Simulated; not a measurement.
# Re3B: properties at the relaxed cell, part 2 of 2

The task, for Re3B: relax it again with other functionals.

DFT PBE, scalar-relativistic, plane waves, PAW. The steps go on from the part before. Steps at another level of theory say so in their titles or inputs.

### 3 Changed: xc_grid 3, n_extra_bands 8

input.yaml

```yaml
crystal:
  lattice:
    - [1.4326546379, -4.6403744609, 0.0]
    - [1.4326546379, 4.6403744609, 0.0]
    - [0.0, 0.0, 7.2377403245]
  atoms:
    - { symbol: Re, position: [0.575643396, 0.424356604, 0.25] }
    - { symbol: Re, position: [0.424356604, 0.575643396, 0.75] }
    - { symbol: Re, position: [0.8669668338, 0.1330331662, 0.0651266526] }
    - { symbol: Re, position: [0.1330331662, 0.8669668338, 0.5651266526] }
    - { symbol: Re, position: [0.1330331662, 0.8669668338, 0.9348733474] }
    - { symbol: Re, position: [0.8669668338, 0.1330331662, 0.4348733474] }
    - { symbol: B, position: [0.2545173667, 0.7454826333, 0.25] }
    - { symbol: B, position: [0.7454826333, 0.2545173667, 0.75] }
basis:
  ecutwfc: 420
  xc_grid: 3
kpoints:
  mp_grid: { grid: [12, 12, 6] }
hamiltonian:
  xc: lda
scf:
  occupations: { method: gaussian, width: 0.1 }
  n_extra_bands: 8
output:
  forces: true
  eigenvalues: true
  stress: true
```

The run is started by

```bash
dft run input.yaml --threads 2 --pin off --max-ram 5120MiB --backend cpu --events-out ev --progress --plain --runs-dir out
```

Log, shortened:

```text
Warning: RAYON_NUM_THREADS=2 ignored (pool sized by the plan → 2); use --threads N
scf.n_extra_bands = 8 over 48 filled bands (N_el = 96.0): the run solves 56 bands
[...]
Pseudopotentials: kind: paw
Pseudopotential: Re, paw, valence charge 15, recommended cutoff 420 eV (normal), Re.paw
Pseudopotential: B, paw, valence charge 3, recommended cutoff 420 eV (normal), B.paw
Functional definition: SPW92
[...]
Crystal: 8 atoms, lattice volume = 96.234 Å³
[...]
  atom   5  Re     0.00000000    -0.00072696     0.00137916
  atom   6  Re     0.00000000     0.00072696     0.00137916
  atom   7  B      0.00000000     0.00027754     0.00000000
  atom   8  B      0.00000000    -0.00027754     0.00000000
[...]
--- Stress (GPa, compression-positive) ---
       -0.041060       0.000000       0.000000
        0.000000      -0.002345       0.000000
        0.000000       0.000000      -0.017677
  P = ⅓ Tr σ = -0.0204 GPa (-0.204 kbar)
--- Band table (eV; the first three rows and the last of 172) ---
[...]
```

Wall time 20 s (2 threads of Arm Neoverse V2, shared host); peak memory 0.83 GiB.

```csv
run,ending,energy change,pressure (GPa),gap (eV),force (eV/Å),cycles,time
step 2,converged,0,0.0,0.00,0.00,-,3.1 min
variant,converged,0.0 meV/atom,0.0,0.00,0.00,6,20 s
```

Changing the numerical grids and band count hardly moves the energy: 0.0 meV/atom.

### 4 The cell under PBE+D3(BJ)

input.yaml

```yaml
crystal:
  lattice:
    - [1.4520086291, -4.6981988189, 0.0]
    - [1.4520086291, 4.6981988189, 0.0]
    - [0.0, 0.0, 7.3412020755]
  atoms:
    - { symbol: Re, position: [0.5763099916, 0.4236900084, 0.25] }
    - { symbol: Re, position: [0.4236900084, 0.5763099916, 0.75] }
    - { symbol: Re, position: [0.8670111004, 0.1329888996, 0.0656292114] }
    - { symbol: Re, position: [0.1329888996, 0.8670111004, 0.5656292114] }
    - { symbol: Re, position: [0.1329888996, 0.8670111004, 0.9343707886] }
    - { symbol: Re, position: [0.8670111004, 0.1329888996, 0.4343707886] }
    - { symbol: B, position: [0.2549186625, 0.7450813375, 0.25] }
    - { symbol: B, position: [0.7450813375, 0.2549186625, 0.75] }
basis:
  ecutwfc: 420
kpoints:
  mp_grid: { grid: [12, 12, 6] }
hamiltonian:
  xc: pbe
  dispersion: d3bj
scf:
  occupations: { method: gaussian, width: 0.1 }
output:
  forces: true
  stress: true
  eigenvalues: true
relax:
  adjacent_minimum: "off"
  f_tol: 0.005
  max_steps: 50
  cell: { stress_tol: 0.05 }
```

The run is started by

```bash
dft run input.yaml --threads 2 --pin off --max-ram 5120MiB --backend cpu --events-out ev --progress --plain --runs-dir out
```

Log:

```text
Warning: RAYON_NUM_THREADS=2 ignored (pool sized by the plan → 2); use --threads N
Engine: dft, aarch64-unknown-linux-gnu
Pseudopotentials: kind: paw
Pseudopotential: Re, paw, valence charge 15, recommended cutoff 420 eV (normal), Re.paw
Pseudopotential: B, paw, valence charge 3, recommended cutoff 420 eV (normal), B.paw
Functional definition: PBE
  parameter kappa = 0.804
  parameter beta = 0.06672455060314922
  exchange = pbe_x(kappa = kappa, mu = beta*pi^2/3)
  correlation = pbe_c(beta = beta)
Crystal: 8 atoms, lattice volume = 100.161 Å³
Basis set: ecut = 420 eV, 1959 PW (Γ), exchange–correlation on 72×72×100 points (8 copies of the dense FFT grid, shifted against one another)
Bands: 58, of which v1, the nominal top of the filled ones, is band 48 counted from 1 (47 counted from 0)
Symmetry: 8 space group operations
Space group: Cmcm (ITA 63), of the structure as read, at distance tolerance 4.6e-5 Å
k-points: 172 of 864
Non-local potential: Re, projectors of the file, l = 0: 3, l = 1: 2, l = 2: 2, l = 3: 1
Non-local potential: B, projectors of the file, l = 0: 2, l = 1: 2, l = 2: 1
PAW form: soft (Blöchl's): semilocal exchange-correlation on the pseudo side does not see the compensation charge
PAW one-centre angular grid: Re, 590 points (default); XC on 64 Gauss nodes
PAW one-centre angular grid: B, 110 points (default); XC on 64 Gauss nodes
Initial density: superposition of atomic densities (neutral atoms: chi_scale 0, normalization atom), corrected by the library's trained network
Initial wavefunctions: pseudopotential atomic-orbital guess
Functional: x = pbe(κ = 0.804, μ = 0.2195149727645171), c = pbe(β = 0.06672455060314922)
SCF iter   1: F=—  HF=-65526.412001 eV  |F-HF|=—  |Δ(HF+E_count)|=         —  Δρ=8.01e-3  dr2=2.89e-2  ethr=1.77e-3  ⟨swp⟩=5.3  Hψ=33757  notcnv=0
preconditioner: auto → Kerker (q_TF=auto, 2.709 Å⁻¹)  [metal: Δε(μ)=0.005 eV  Ē_g=6.147 eV  σ=0.100 eV  W_gap=0.03  n_scr=30 (ndim 8)  ℏωp=25.7 eV  f_vac=0.000  D(μ)=3.89/eV (n_scr^D=28)]
SCF iter   2: F=—  HF=-65526.416761 eV  |F-HF|=—  |Δ(HF+E_count)|=   4.76e-3  Δρ=4.69e-3  dr2=1.08e-2  ethr=3.01e-5  ⟨swp⟩=1.1  Hψ=11544  notcnv=0
SCF iter   3: F=—  HF=-65526.418575 eV  |F-HF|=—  |Δ(HF+E_count)|=   1.81e-3  Δρ=3.55e-4  dr2=1.17e-4  ethr=1.12e-5  ⟨swp⟩=2.0  Hψ=13494  notcnv=0
SCF iter   4: F=—  HF=-65526.418560 eV  |F-HF|=—  |Δ(HF+E_count)|=   1.45e-5  Δρ=6.41e-5  dr2=1.92e-6  ethr=1.22e-7  ⟨swp⟩=2.0  Hψ=13633  notcnv=0
SCF iter   5: F=—  HF=-65526.418533 eV  |F-HF|=—  |Δ(HF+E_count)|=   2.73e-5  Δρ=1.12e-5  dr2=1.56e-7  ethr=2.00e-9  ⟨swp⟩=2.1  Hψ=13569  notcnv=0
SCF iter   6: F=-65526.418533 eV  HF=-65526.418533 eV  |F-HF|=1.89e-9  |Δ(HF+E_count)|=   2.44e-8  Δρ=2.23e-6  dr2=4.92e-9  ethr=1.04e-10  ⟨swp⟩=7.8  Hψ=35647  notcnv=0
SCF 1 converged in 6 iterations: F = -65526.418533 eV  dr2 = 4.92e-9
relax step   1: F+E_penalty+E_count = -65526.41853305 eV  Δ(F+E_penalty+E_count) = +0.000e0 eV  max|allowed force component| = 7.700e-3 eV/Å  Δτ_max = 0.0000 Å  P = -7.370 GPa  Ω = 100.161 Å³  (6 SCF iters, dr2 threshold 1.00e-7 eV, accepted)
Crystal: 8 atoms, lattice volume = 94.562 Å³
Basis set: ecut = 420 eV, 1843 PW (Γ), exchange–correlation on 72×72×100 points (8 copies of the dense FFT grid, shifted against one another)
Initial density: handed on by an earlier stage of this run
Initial wavefunctions: those handed on with the density
iter 1 solved again at ethr=1.85e-5 eV; its pass at ethr=3.10e-3 eV (dr2=1.78e-2 eV) is discarded
SCF iter   1: F=—  HF=-65526.280174 eV  |F-HF|=—  |Δ(HF+E_count)|=         —  Δρ=5.06e-3  dr2=1.81e-2  ethr=1.85e-5  ⟨swp⟩=2.1  Hψ=46876  notcnv=0
preconditioner: auto → Kerker (q_TF=auto, 2.735 Å⁻¹)  [metal: Δε(μ)=0.002 eV  Ē_g=6.569 eV  σ=0.100 eV  W_gap=0.01  n_scr=30 (ndim 8)  ℏωp=26.5 eV  f_vac=0.000  D(μ)=4.30/eV (n_scr^D=34)]
SCF iter   2: F=—  HF=-65526.277521 eV  |F-HF|=—  |Δ(HF+E_count)|=   2.65e-3  Δρ=2.87e-3  dr2=5.78e-3  ethr=1.85e-5  ⟨swp⟩=1.9  Hψ=12662  notcnv=0
SCF iter   3: F=—  HF=-65526.276413 eV  |F-HF|=—  |Δ(HF+E_count)|=   1.11e-3  Δρ=3.38e-4  dr2=1.38e-4  ethr=6.02e-6  ⟨swp⟩=2.0  Hψ=14107  notcnv=0
SCF iter   4: F=—  HF=-65526.276407 eV  |F-HF|=—  |Δ(HF+E_count)|=   5.39e-6  Δρ=5.62e-5  dr2=3.16e-6  ethr=1.44e-7  ⟨swp⟩=2.0  Hψ=14182  notcnv=0
iter 5 did not close the SCF: its close was put off for the readings that it lacked (scf_convergence_deferred on its scf_iter line)
SCF iter   5: F=-65526.276407 eV  HF=-65526.276407 eV  |F-HF|=9.35e-8  |Δ(HF+E_count)|=   5.05e-7  Δρ=9.19e-6  dr2=1.48e-7  ethr=3.29e-9  ⟨swp⟩=2.1  Hψ=14101  notcnv=0
SCF iter   6: F=-65526.276407 eV  HF=-65526.276407 eV  |F-HF|=3.82e-9  |Δ(HF+E_count)|=   1.63e-8  Δρ=2.64e-6  dr2=6.97e-9  ethr=1.54e-10  ⟨swp⟩=2.2  Hψ=29404  notcnv=0
SCF 2 converged in 6 iterations: F = -65526.276407 eV  dr2 = 6.97e-9
relax step   2: F+E_penalty+E_count = -65526.27640684 eV  Δ(F+E_penalty+E_count) = +1.421e-1 eV  max|allowed force component| = 5.812e-1 eV/Å  Δτ_max = 0.0380 Å  P = +15.585 GPa  Ω = 94.562 Å³  energy of the carried Pulay correction = +6.820e-3 eV  (6 SCF iters, dr2 threshold 8.00e-7 eV, rejected (line search))
Crystal: 8 atoms, lattice volume = 98.346 Å³
Basis set: ecut = 420 eV, 1919 PW (Γ), exchange–correlation on 72×72×100 points (8 copies of the dense FFT grid, shifted against one another)
iter 1 solved again at ethr=9.68e-6 eV; its pass at ethr=3.10e-3 eV (dr2=9.29e-3 eV) is discarded
SCF iter   1: F=—  HF=-65526.468534 eV  |F-HF|=—  |Δ(HF+E_count)|=         —  Δρ=3.70e-3  dr2=9.55e-3  ethr=9.68e-6  ⟨swp⟩=2.1  Hψ=46074  notcnv=0
preconditioner: auto → Kerker (q_TF=auto, 2.717 Å⁻¹)  [metal: Δε(μ)=0.002 eV  Ē_g=6.273 eV  σ=0.100 eV  W_gap=0.01  n_scr=30 (ndim 8)  ℏωp=25.9 eV  f_vac=0.000  D(μ)=3.92/eV (n_scr^D=28)]
SCF iter   2: F=—  HF=-65526.467337 eV  |F-HF|=—  |Δ(HF+E_count)|=   1.20e-3  Δρ=2.13e-3  dr2=3.39e-3  ethr=9.68e-6  ⟨swp⟩=1.0  Hψ=9976  notcnv=0
SCF iter   3: F=—  HF=-65526.466686 eV  |F-HF|=—  |Δ(HF+E_count)|=   6.51e-4  Δρ=2.48e-4  dr2=9.98e-5  ethr=3.54e-6  ⟨swp⟩=2.0  Hψ=14111  notcnv=0
SCF iter   4: F=—  HF=-65526.466649 eV  |F-HF|=—  |Δ(HF+E_count)|=   3.75e-5  Δρ=4.96e-5  dr2=2.21e-6  ethr=1.04e-7  ⟨swp⟩=2.0  Hψ=14135  notcnv=0
SCF iter   5: F=—  HF=-65526.466647 eV  |F-HF|=—  |Δ(HF+E_count)|=   1.97e-6  Δρ=8.62e-6  dr2=1.22e-7  ethr=2.30e-9  ⟨swp⟩=2.0  Hψ=13825  notcnv=0
SCF iter   6: F=—  HF=-65526.466647 eV  |F-HF|=—  |Δ(HF+E_count)|=   1.87e-8  Δρ=2.22e-6  dr2=3.69e-9  ethr=1.27e-10  ⟨swp⟩=2.0  Hψ=14005  notcnv=0
SCF iter   7: F=—  HF=-65526.466647 eV  |F-HF|=—  |Δ(HF+E_count)|=  2.04e-10  Δρ=3.35e-7  dr2=1.03e-10  ethr=3.85e-12  ⟨swp⟩=2.0  Hψ=14744  notcnv=0
SCF iter   8: F=-65526.466647 eV  HF=-65526.466647 eV  |F-HF|=2.18e-11  |Δ(HF+E_count)|=  3.64e-11  Δρ=6.41e-8  dr2=3.64e-12  ethr=1.00e-12  ⟨swp⟩=4.1  Hψ=31142  notcnv=0
the search or the solves at the SCF's close seem to have found levels that the self-consistency loop had missed (the run counts 2). By its estimate they hold under 1e-12 electrons; where the run keeps them, the occupations were computed again with them
SCF 3 converged in 8 iterations: F = -65526.466647 eV  dr2 = 3.64e-12
relax step   3: F+E_penalty+E_count = -65526.46664667 eV  Δ(F+E_penalty+E_count) = -4.811e-2 eV  max|allowed force component| = 4.192e-2 eV/Å  Δτ_max = 0.0059 Å  P = -0.697 GPa  Ω = 98.346 Å³  energy of the carried Pulay correction = +2.168e-3 eV  (8 SCF iters, accepted)
[... 12 lines left out ...]
relax step   4: F+E_penalty+E_count = -65526.46741120 eV  Δ(F+E_penalty+E_count) = -7.645e-4 eV  max|allowed force component| = 2.197e-2 eV/Å  Δτ_max = 0.0010 Å  P = -0.027 GPa  Ω = 98.177 Å³  energy of the carried Pulay correction = +2.373e-3 eV  (6 SCF iters, dr2 threshold 8.00e-7 eV, accepted)
[... 11 lines left out ...]
relax step   5: F+E_penalty+E_count = -65526.46749624 eV  Δ(F+E_penalty+E_count) = -8.505e-5 eV  max|allowed force component| = 1.705e-3 eV/Å  Δτ_max = 0.0012 Å  P = -0.000 GPa  Ω = 98.174 Å³  energy of the carried Pulay correction = +2.376e-3 eV  (6 SCF iters, dr2 threshold 3.02e-8 eV, accepted)
Initial wavefunctions: pseudopotential atomic-orbital guess (no wavefunctions were taken with the density)
iter 1 solved again at ethr=2.76e-8 eV; its pass at ethr=3.10e-3 eV (dr2=2.65e-5 eV) is discarded
SCF iter   1: F=—  HF=-65526.465153 eV  |F-HF|=—  |Δ(HF+E_count)|=         —  Δρ=8.44e-5  dr2=9.78e-7  ethr=2.76e-8  ⟨swp⟩=4.0  Hψ=60061  notcnv=0
preconditioner: auto → Kerker (q_TF=auto, 2.718 Å⁻¹)  [metal: Δε(μ)=0.021 eV  Ē_g=6.290 eV  σ=0.100 eV  W_gap=0.12  n_scr=30 (ndim 8)  ℏωp=26.0 eV  f_vac=0.000  D(μ)=3.89/eV (n_scr^D=28)]
SCF iter   2: F=—  HF=-65526.465134 eV  |F-HF|=—  |Δ(HF+E_count)|=   1.94e-5  Δρ=4.42e-5  dr2=2.54e-7  ethr=1.02e-9  ⟨swp⟩=2.4  Hψ=16274  notcnv=0
SCF iter   3: F=—  HF=-65526.465134 eV  |F-HF|=—  |Δ(HF+E_count)|=   1.03e-7  Δρ=2.19e-6  dr2=1.22e-9  ethr=2.64e-10  ⟨swp⟩=3.0  Hψ=18254  notcnv=0
iter 4 did not close the SCF: its close was put off for the readings that it lacked (scf_convergence_deferred on its scf_iter line)
SCF iter   4: F=-65526.465134 eV  HF=-65526.465134 eV  |F-HF|=2.18e-11  |Δ(HF+E_count)|=  6.33e-10  Δρ=3.24e-7  dr2=5.31e-11  ethr=1.27e-12  ⟨swp⟩=2.1  Hψ=13660  notcnv=0
iter 5 did not close the SCF: its close was put off for the readings that it lacked (scf_convergence_deferred on its scf_iter line)
SCF iter   5: F=-65526.465134 eV  HF=-65526.465134 eV  |F-HF|=7.28e-12  |Δ(HF+E_count)|=  7.28e-12  Δρ=6.34e-8  dr2=3.74e-12  ethr=1.00e-12  ⟨swp⟩=1.0  Hψ=9976  notcnv=0
iter 6 did not close the SCF: its close was put off for the readings that it lacked (scf_convergence_deferred on its scf_iter line)
SCF iter   6: F=-65526.465134 eV  HF=-65526.465134 eV  |F-HF|=2.18e-11  |Δ(HF+E_count)|=  3.64e-11  Δρ=8.55e-9  dr2=1.16e-13  ethr=1.00e-12  ⟨swp⟩=1.0  Hψ=9976  notcnv=0
iter 7 did not close the SCF: its close was put off for the readings that it lacked (scf_convergence_deferred on its scf_iter line)
SCF iter   7: F=-65526.465134 eV  HF=-65526.465134 eV  |F-HF|=7.28e-12  |Δ(HF+E_count)|=  4.37e-11  Δρ=2.57e-9  dr2=7.89e-15  ethr=1.00e-12  ⟨swp⟩=1.0  Hψ=9976  notcnv=0
SCF iter   8: F=-65526.465134 eV  HF=-65526.465134 eV  |F-HF|=0.00e0  |Δ(HF+E_count)|=  7.28e-12  Δρ=3.82e-10  dr2=1.16e-16  ethr=1.00e-12  ⟨swp⟩=1.0  Hψ=20641  notcnv=0
SCF 6 converged in 8 iterations: F = -65526.465134 eV  dr2 = 1.16e-16
relax step   6: F+E_penalty+E_count = -65526.46513403 eV  Δ(F+E_penalty+E_count) = +2.362e-3 eV  max|allowed force component| = 1.769e-3 eV/Å  Δτ_max = 0.0000 Å  P = -0.005 GPa  Ω = 98.174 Å³  stress off target by 1.40e-2 GPa  SCF on the basis re-selected at this cell (its energy is not comparable with the rows above)  (8 SCF iters)
basis re-selected at this cell: Δ(F+E_penalty+E_count) = +2.362e-3 eV, ΔP = -0.005 GPa vs the last step (what re-selecting the basis moved, of the pressure what is left beyond the Pulay correction that the steps carried, after the strain that the cell walked since its last selection, with what the two solves' SCF thresholds leave and, on support functions, any second-order correction that the steps lacked; it is no measure of the basis error at this ecutwfc). This SCF's stress stands 1.40e-2 GPa from its target on what of the cell is left free (relax.cell.stress_tol is 5.00e-2 GPa) and its largest allowed force component is 1.77e-3 eV/Å (relax.f_tol is 5.00e-3 eV/Å): within both
SCF converged after 8 iterations
Free energy (F): -65526.465134 eV
Harris-Foulkes:  -65526.465134 eV  (|F-HF|=0.00e0)
Internal energy: -65526.445692 eV  (E = F + TS)
E sigma→0 (E₀):  -65526.455413 eV
Entropy (-TS):   -0.019442 eV (-2.430 meV/atom)
Fermi energy:    23.701510 eV
--- Per-component energies (eV) ---
  E_band       = -412.367651
  E_kinetic    = 3354.145167
  E_local      = -4747.831448  (includes V_loc(G=0)·N_el)
  E_nonlocal   = 312.203943
  E_hartree    = 1720.737073
  E_xc         = -2493.025648
  E_vxc        = -1907.318715  (∫ρ·V_xc dr)
  E_paw        = -52110.812564  (= ΣΔE_a)
  E_vpaw       = -865.040294  (= ΣTr[D̂ρ^β])
  E_aug_tail   = -0.000451  (compensation charges beyond the density's cutoff)
  E_ewald      = -11557.305803
  E_disp       = -4.555961  (pairwise vdW)
  E_smearing   = -0.019442  (= −TS)
  E_closure    = 0.000000  (closes the sum)
  Σ components = -65526.465134   (vs F -65526.465134, Δ=0.00e0)
--- Forces (eV/Å), atoms counted from 1 ---
  atom   1  Re     0.00000000     0.00176874     0.00000000
  atom   2  Re    -0.00000000    -0.00176874    -0.00000000
  atom   3  Re     0.00000000     0.00003060     0.00119593
  atom   4  Re     0.00000000    -0.00003060     0.00119593
  atom   5  Re    -0.00000000    -0.00003060    -0.00119593
  atom   6  Re     0.00000000     0.00003060    -0.00119593
  atom   7  B      0.00000000    -0.00096320     0.00000000
  atom   8  B     -0.00000000     0.00096320    -0.00000000
  max |Σ_I F_I| component: 3.93e-19 eV/Å
--- Stress (GPa, compression-positive) ---
        0.008231       0.000000      -0.000000
        0.000000      -0.008407       0.000000
       -0.000000       0.000000      -0.013966
  P = ⅓ Tr σ = -0.0047 GPa (-0.047 kbar)
--- Band table (eV; the first three rows and the last of 172) ---
  k-point 0: bands = ["-56.6022", "-56.5349", "-56.5308", "-56.4973", "-56.4894", "-56.4711", "-19.0325", "-18.8749", "-18.7678", "-18.7202", "-18.6959", "-18.6324", "-18.5006", "-18.4194", "-18.3137", "-18.2905", "-18.2679", "-18.2301", "-18.1593", "-18.1084", "-18.0891", "-18.0885", "-18.0153", "-17.9476", "11.5058", "13.5783", "15.6700", "15.8692", "17.3069", "18.1630", "18.3091", "18.4242", "18.6135", "19.5002", "19.7847", "19.9303", "20.0845", "20.7942", "20.8152", "20.8485", "21.2605", "21.3789", "21.5763", "21.6580", "22.0877", "22.1256", "22.8570", "22.9713", "23.6337", "23.7436", "24.0102", "24.0818", "25.1004", "25.1988", "25.4934", "25.7938", "26.1365", "26.4077"]
  k-point 1: bands = ["-56.5995", "-56.5489", "-56.5194", "-56.4947", "-56.4912", "-56.4720", "-19.0216", "-18.8968", "-18.8350", "-18.7652", "-18.6079", "-18.6065", "-18.4332", "-18.4136", "-18.3214", "-18.3083", "-18.2695", "-18.2338", "-18.1499", "-18.1334", "-18.0908", "-18.0818", "-18.0149", "-17.9709", "11.6076", "13.3644", "15.7432", "16.0576", "17.2890", "17.6515", "18.3066", "18.4626", "18.8615", "19.4870", "19.7984", "20.0246", "20.1777", "20.5860", "20.6866", "20.8396", "21.4151", "21.5325", "21.6147", "21.6179", "22.1805", "22.1945", "22.6778", "22.8267", "23.5806", "23.9077", "24.0370", "24.1637", "25.1958", "25.3049", "25.5666", "25.9190", "26.1032", "26.2552"]
  k-point 2: bands = ["-56.5919", "-56.5651", "-56.5098", "-56.4959", "-56.4880", "-56.4750", "-18.9909", "-18.9315", "-18.8947", "-18.8440", "-18.5403", "-18.4976", "-18.3970", "-18.3439", "-18.3432", "-18.3187", "-18.2659", "-18.2435", "-18.1919", "-18.1304", "-18.0983", "-18.0815", "-18.0231", "-18.0187", "11.9013", "12.8807", "16.0092", "16.4460", "17.0057", "17.1862", "18.2786", "18.2825", "19.1734", "19.4018", "19.8574", "20.2441", "20.3089", "20.3308", "20.6041", "20.8578", "21.4877", "21.5868", "21.7132", "21.7936", "22.1689", "22.2594", "22.4106", "22.7444", "23.5718", "23.9588", "24.1851", "24.3554", "25.4268", "25.5298", "25.7340", "25.9174", "25.9304", "26.1625"]
  k-point 171: bands = ["-56.5569", "-56.5569", "-56.5225", "-56.5225", "-56.4836", "-56.4836", "-19.0220", "-19.0220", "-18.6640", "-18.6640", "-18.5481", "-18.5481", "-18.4254", "-18.4254", "-18.3195", "-18.3195", "-18.1859", "-18.1859", "-18.1805", "-18.1805", "-18.1324", "-18.1324", "-18.1046", "-18.1046", "13.3356", "13.3356", "15.4093", "15.4093", "16.1463", "16.1463", "18.1066", "18.1066", "19.1922", "19.1922", "20.1428", "20.1428", "20.3360", "20.3360", "20.9519", "20.9519", "21.3864", "21.3864", "21.5386", "21.5386", "22.9820", "22.9820", "23.0529", "23.0529", "23.8927", "23.8927", "24.2876", "24.2876", "25.0480", "25.0480", "25.7777", "25.7777", "26.2995", "26.2995"]
--- Relaxed structure (5 steps of the walk, 4 accepted, 1 SCFs on fresh bases) ---
  F+E_penalty+E_count = -65526.46513403 eV   max|allowed force component| = 1.769e-3 eV/Å   (the final SCF, on the basis selected at the relaxed cell)
  cell:  # Å, volume = 98.1740 Å³
    - [1.4424318493870378, -4.668907315272627, 3.4875759255700476e-18]
    - [1.4424318493870378, 4.668907315272627, -3.4875759255700476e-18]
    - [-6.088893888733791e-34, -5.449535153825857e-18, 7.288801612999915]
  atoms:
    - { symbol: Re, position: [0.5758573774870015, 0.42414262251299845, 0.25] }
    - { symbol: Re, position: [0.42414262251299845, 0.5758573774870015, 0.75] }
    - { symbol: Re, position: [0.8668598540769417, 0.13314014592305817, 0.06517572771691088] }
    - { symbol: Re, position: [0.13314014592305817, 0.8668598540769417, 0.5651757277169108] }
    - { symbol: Re, position: [0.13314014592305817, 0.8668598540769417, 0.9348242722830892] }
    - { symbol: Re, position: [0.8668598540769417, 0.13314014592305817, 0.4348242722830891] }
    - { symbol: B, position: [0.25465806393635126, 0.7453419360636487, 0.25] }
    - { symbol: B, position: [0.7453419360636487, 0.25465806393635126, 0.75] }
```

Wall time 2.7 min (2 threads of Arm Neoverse V2, shared host); peak memory 0.9 GiB.

Step by step:

```csv
step,E - E(step 1) (eV/cell),largest force component (eV/Å),pressure (GPa),volume (Å³)
1,0.0000,0.0077,-7.37,100.16
2,0.1421,0.5812,15.58,94.56
3,-0.0481,0.0419,-0.70,98.35
4,-0.0489,0.0220,-0.03,98.18
5,-0.0490,0.0017,0.00,98.17
6,-0.0466,0.0018,0.00,98.17
```

Step 1 is the start. Step 6 repeats the geometry before it on a plane-wave basis chosen anew for that cell, so its energy need not be comparable with the rows above. Step 2 was tried and not accepted.

Lengths and angles in the start's conventional setting:

|  | before | after | change |
| --- | --- | --- | --- |
| a (Å) | 2.904 | 2.885 | -0.7 % |
| b (Å) | 9.396 | 9.338 | -0.6 % |
| c (Å) | 7.341 | 7.289 | -0.7 % |
| volume (Å³/atom) | 12.52 | 12.27 | -2.0 % |
| shortest distance (Å) | 2.219 | 2.206 | -0.6 % |
| space group (0.01 Å) | Cmcm | Cmcm | same |

The run keeps the 8 symmetry operations of the start, so it could not have lowered the symmetry.

### 5 Relaxed cells side by side

Lengths are those of the vectors of the cell that was run.

```csv
functional,a (Å),b (Å),c (Å),volume (Å³/atom),against the listed cell,gap on the mesh (eV)
PBE,4.917,4.917,7.341,12.52,+2.5 %,0.00
LDA,4.856,4.856,7.238,12.03,-1.5 %,0.00
PBE+D3(BJ),4.887,4.887,7.289,12.27,+0.5 %,0.00
```

### 6 What came out

What follows sums up all 2 parts.

```
                                                    quantity         value
step 3, run with xc_grid 3, n_extra_bands 8 (against step 2)  0.0 meV/atom
```

The volumes rise in the order LDA, PBE+D3(BJ), PBE, over 4.1 %. PBE+D3(BJ) comes nearest to the reported cell (+0.5 %). The runs treat Re without spin-orbit coupling.
